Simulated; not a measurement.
# C2H2STe: trial inputs and their diagnosis

Aim: try 3 inputs for C2H2STe as typed, read how each ends, and find what has to change.

Program: an electronic-structure code, Gaussian basis. Level of theory: the settings change from run to run. These are calculated values, not measurements.

## (1) The molecule

The structure was relaxed beforehand with PBE0-D4 in a triple-zeta def2 set. Te takes a core potential in def2 sets; no spin-orbit term is included.

SMILES `SC#C[TeH]`, 6 atoms, charge 0, spin multiplicity 1.

Atoms are counted from 1 here; the program's logs count them from 0.

Bond lengths: S1–C2 1.668 Å, S1–H5 1.348 Å, C2–C3 1.215 Å, C3–Te4 2.003 Å, Te4–H6 1.663 Å. Angles: C2–S1–H5 97.8°, S1–C2–C3 174.3°, C2–C3–Te4 173.7°, C3–Te4–H6 94.6°.

## (2) Attempt 1

Contents of in.yaml:

```yaml
crystal:
  periodic: [false, false, false]
  atoms:
    - {symbol: S, position_ang: [2.278501, 0.412295, 0.132351]}
    - {symbol: C, position_ang: [0.768214, -0.136807, 0.204308]}
    - {symbol: C, position_ang: [-0.385034, -0.384794, 0.177045]}
    - {symbol: Te, position_ang: [-2.243773, -1.252667, 0.403819]}
    - {symbol: H, position_ang: [2.577619, 0.765849, -1.300627]}
    - {symbol: H, position_ang: [-2.938835, 0.251438, 0.735137]}
basis:
  gaussian: {orbitals: def2-mTZVPP}
hamiltonian: {xc: {name: PBEsol}, dispersion: d3bj}
relax: {f_tol: 0.0001, max_steps: 1}
output: {forces: true}
```

Launch:

```sh
dft run in.yaml --threads 2 --pin off --events-out ev --progress --plain --max-ram 4352MiB
```

The program printed:

```text
Functional definition: PBEsol
  name "PBEsol"
  cite "Perdew et al., Phys. Rev. Lett. 100, 136406 (2008) doi:10.1103/PhysRevLett.100.136406"
  cite "Perdew, Burke & Ernzerhof, Phys. Rev. Lett. 77, 3865 (1996) doi:10.1103/PhysRevLett.77.3865"
  parent pbesol
  exchange = pbesol_x
  correlation = pbesol_c
1092 factors; their error is unknown
mean field evaluation 1: about -20173.8320 eV, gradient 8.6e1 eV
mean field evaluation 2: about -19992.6949 eV, gradient 2.0e2 eV
mean field evaluation 4: about -20191.3795 eV, gradient 1.5e1 eV
mean field evaluation 8: about -20192.2651 eV, gradient 9.0e-2 eV
mean field evaluation 16: about -20192.1243 eV, gradient 2.5e-4 eV
mean field -20192.12433443 eV, -742.0468825768 hartree, gradient 3.4e-5 eV, S^2 0.000000; 0 other end points of the search recorded, 0 dependent functions left out
the calculation of the forces begins
reference -20192.12437010 eV, -742.0468838878 hartree; 27, 27 occupied and 84, 84 virtual orbitals, 1092 factors
relax step   1: F+E_penalty+E_count = -20192.19586319 eV  Δ(F+E_penalty+E_count) = +0.000e0 eV  max|allowed force component| = 6.165e0 eV/Å  Δτ_max = 0.0000 Å  (28 SCF iters, accepted)
Error: geometry relaxation did not converge after 1 steps: max|allowed force component| = 6.17e0 eV/Å (threshold 1.0e-4). Raise `relax.max_steps` over both its present limit and 1, loosen `relax.f_tol`, or start from a geometry closer to equilibrium. Where this run's directory can be resumed (`checkpoint.write`), a resume goes on for up to `relax.max_steps` more
```

Wall time 1.4 s (2 threads of Arm Neoverse V1, shared host).

Diagnosis: It stopped unconverged. The relaxation is allowed too few steps for its threshold. The start was also shaken off the relaxed geometry, so there is far to go. Cure: raise relax.max_steps.

## (3) Attempt 2

Contents of in.yaml:

```yaml
crystal:
  periodic: [false, false, false]
  atoms:
    - {symbol: S, position_ang: [2.369432, 0.453996, -0.048649]}
    - {symbol: C, position_ang: [0.773101, -0.023988, 0.030109]}
    - {symbol: C, position_ang: [-2.165225, -0.830214, 0.743818]}
    - {symbol: Te, position_ang: [-2.215225, -1.130214, 0.443818]}
    - {symbol: H, position_ang: [2.434371, 0.657036, -1.380072]}
    - {symbol: H, position_ang: [-2.940582, 0.344105, 0.701369]}
basis:
  gaussian: {orbitals: def2-TZVPD}
hamiltonian: {xc: {name: wB97X}}
scf: {lower_state_search: light}
output: {forces: true}
```

The command is unchanged.

The program printed:

```text
Functional definition: wB97X
  name "wB97X"
  cite "Chai & Head-Gordon, J. Chem. Phys. 128, 084106 (2008) doi:10.1063/1.2834918"
  cite "Becke, J. Chem. Phys. 107, 8554 (1997) doi:10.1063/1.475007"
  parameter omega = 0.3/bohr
  parameter cx = 0.157706
  parameter cx1 = 0.726479
  parameter cx2 = 1.04760
  parameter cx3 = -5.70635
  parameter cx4 = 13.2794
  parameter css1 = -4.33879
  parameter css2 = 18.2308
  parameter css3 = -31.7430
  parameter css4 = 17.2901
  parameter cos1 = 2.37031
  parameter cos2 = -11.3995
  parameter cos3 = 6.58405
  parameter cos4 = -3.78132
  # The coefficients of nought are those of the uniform gas.
  exchange = spin_sum(e_x_unif_sr(omega)*poly(b97_u_x, 1 - cx, cx1, cx2, cx3, cx4)) + cx*exact_x_sr(omega)
      + exact_x_lr(omega)
  correlation = spin_sum(e_c_pw_same_spin*poly(b97_u_same, 1, css1, css2, css3, css4))
      + integral(e_c_pw_opposite_spin*poly(b97_u_opposite, 1, cos1, cos2, cos3, cos4))
1220 factors; their error is unknown
332 factors; integrals over basis functions are off by at most 6.2e-5 eV
mean field evaluation 1: about -19103.1962 eV, gradient 1.3e2 eV
mean field evaluation 2: about -19081.1471 eV, gradient 1.3e2 eV
mean field evaluation 4: about -19119.7809 eV, gradient 1.1e1 eV
mean field evaluation 8: about -19120.3365 eV, gradient 3.1e-1 eV
mean field evaluation 16: about -19120.3787 eV, gradient 4.0e-2 eV
mean field evaluation 32: about -19120.3789 eV, gradient 3.6e-5 eV
a density is far from that of the atoms, so the factors are made again for it
1518 factors; integrals over basis functions are off by at most 8.7e-4 eV
337 factors; integrals over basis functions are off by at most 5.8e-5 eV
mean field -19120.37915967 eV, -702.6609738593 hartree, gradient 2.5e-5 eV, S^2 0.000000; 0 other end points of the search recorded, 0 dependent functions left out
the calculation of the forces begins
reference -19120.37907558 eV, -702.6609707692 hartree; 27, 27 occupied and 170, 170 virtual orbitals, 1518 factors
Total energy: -19120.37907558 eV, -702.6609707692 hartree
Atom 0 at     2.369432     0.453996    -0.048649 Å, force    -2.255656    -0.511227     0.001679 eV/Å
Atom 1 at     0.773101    -0.023988     0.030109 Å, force     0.045628    -0.108307     0.585109 eV/Å
Atom 2 at    -2.165225    -0.830214     0.743818 Å, force   784.596940  4691.961591  4695.803440 eV/Å
Atom 3 at    -2.215225    -1.130214     0.443818 Å, force  -779.936589 -4697.586780 -4696.269730 eV/Å
Atom 4 at     2.434371     0.657036    -1.380072 Å, force     0.889013     0.208522    -0.491955 eV/Å
Atom 5 at    -2.940582     0.344105     0.701369 Å, force    -3.339335     6.036201     0.371458 eV/Å
Dipole moment:    -1.860859    -1.061156     0.028508 e Å
```

Wall time 54 s (2 threads of Arm Neoverse V1, shared host); peak memory 0.72 GiB.

What is wrong: It ended without an error, which proves nothing about the input. One atom was put on top of another. The shortest distance is 0.43 Å (C3–Te4), against 1.21 Å in the relaxed molecule. Its energy is no property of the relaxed molecule. Fix: restore the atom's position.

## (4) Attempt 3

Contents of in.yaml:

```yaml
crystal:
  periodic: [false, false, false]
  atoms:
    - {symbol: S, position_ang: [2.369432, 0.453996, -0.048649]}
    - {symbol: C, position_ang: [0.773101, -0.023988, 0.030109]}
    - {symbol: C, position_ang: [-0.378997, -0.365037, 0.207325]}
    - {symbol: Te, position_ang: [-2.215225, -1.130214, 0.443818]}
    - {symbol: h, position_ang: [2.434371, 0.657036, -1.380072]}
    - {symbol: H, position_ang: [-2.940582, 0.344105, 0.701369]}
basis:
  gaussian: {orbitals: x2c-TZVPPall}
hamiltonian: {xc: {name: wB97}}
scf: {lower_state_search: light}
output: {forces: true}
```

Same command.

The program printed:

```text
Error: YAML parse error: error: line 8 column 16: `h` is not an element symbol (H … Og, case-exact)
  --> <input>:8:16
   |
 6 |     - {symbol: C, position_ang: [-0.378997, -0.365037, 0.207325]}
 7 |     - {symbol: Te, position_ang: [-2.215225, -1.130214, 0.443818]}
 8 |     - {symbol: h, position_ang: [2.434371, 0.657036, -1.380072]}
   |                ^ `h` is not an element symbol (H … Og, case-exact)
 9 |     - {symbol: H, position_ang: [-2.940582, 0.344105, 0.701369]}
10 | basis:
   |
```

It took 0.05 s on 2 threads of Arm Neoverse V1, shared host.

What is wrong: The program refused the input. An element symbol is wrong. Fix: correct the symbol.

## (5) Summary

```csv
attempt,level,ended,cause,time
1,PBEsol/def2-mTZVPP,not converged,the relaxation is allowed too few steps for its threshold,1.4 s
2,wB97X/def2-TZVPD,converged,one atom was put on top of another,54 s
3,wB97/x2c-TZVPPall,refused,an element symbol is wrong,0.05 s
```

**Reading.** 1 not converged, 1 converged, 1 refused. A refusal costs next to no computing time. The dangerous case is the input that converges on a wrong geometry, charge, spin, basis or grid: often only a look at the input shows it.
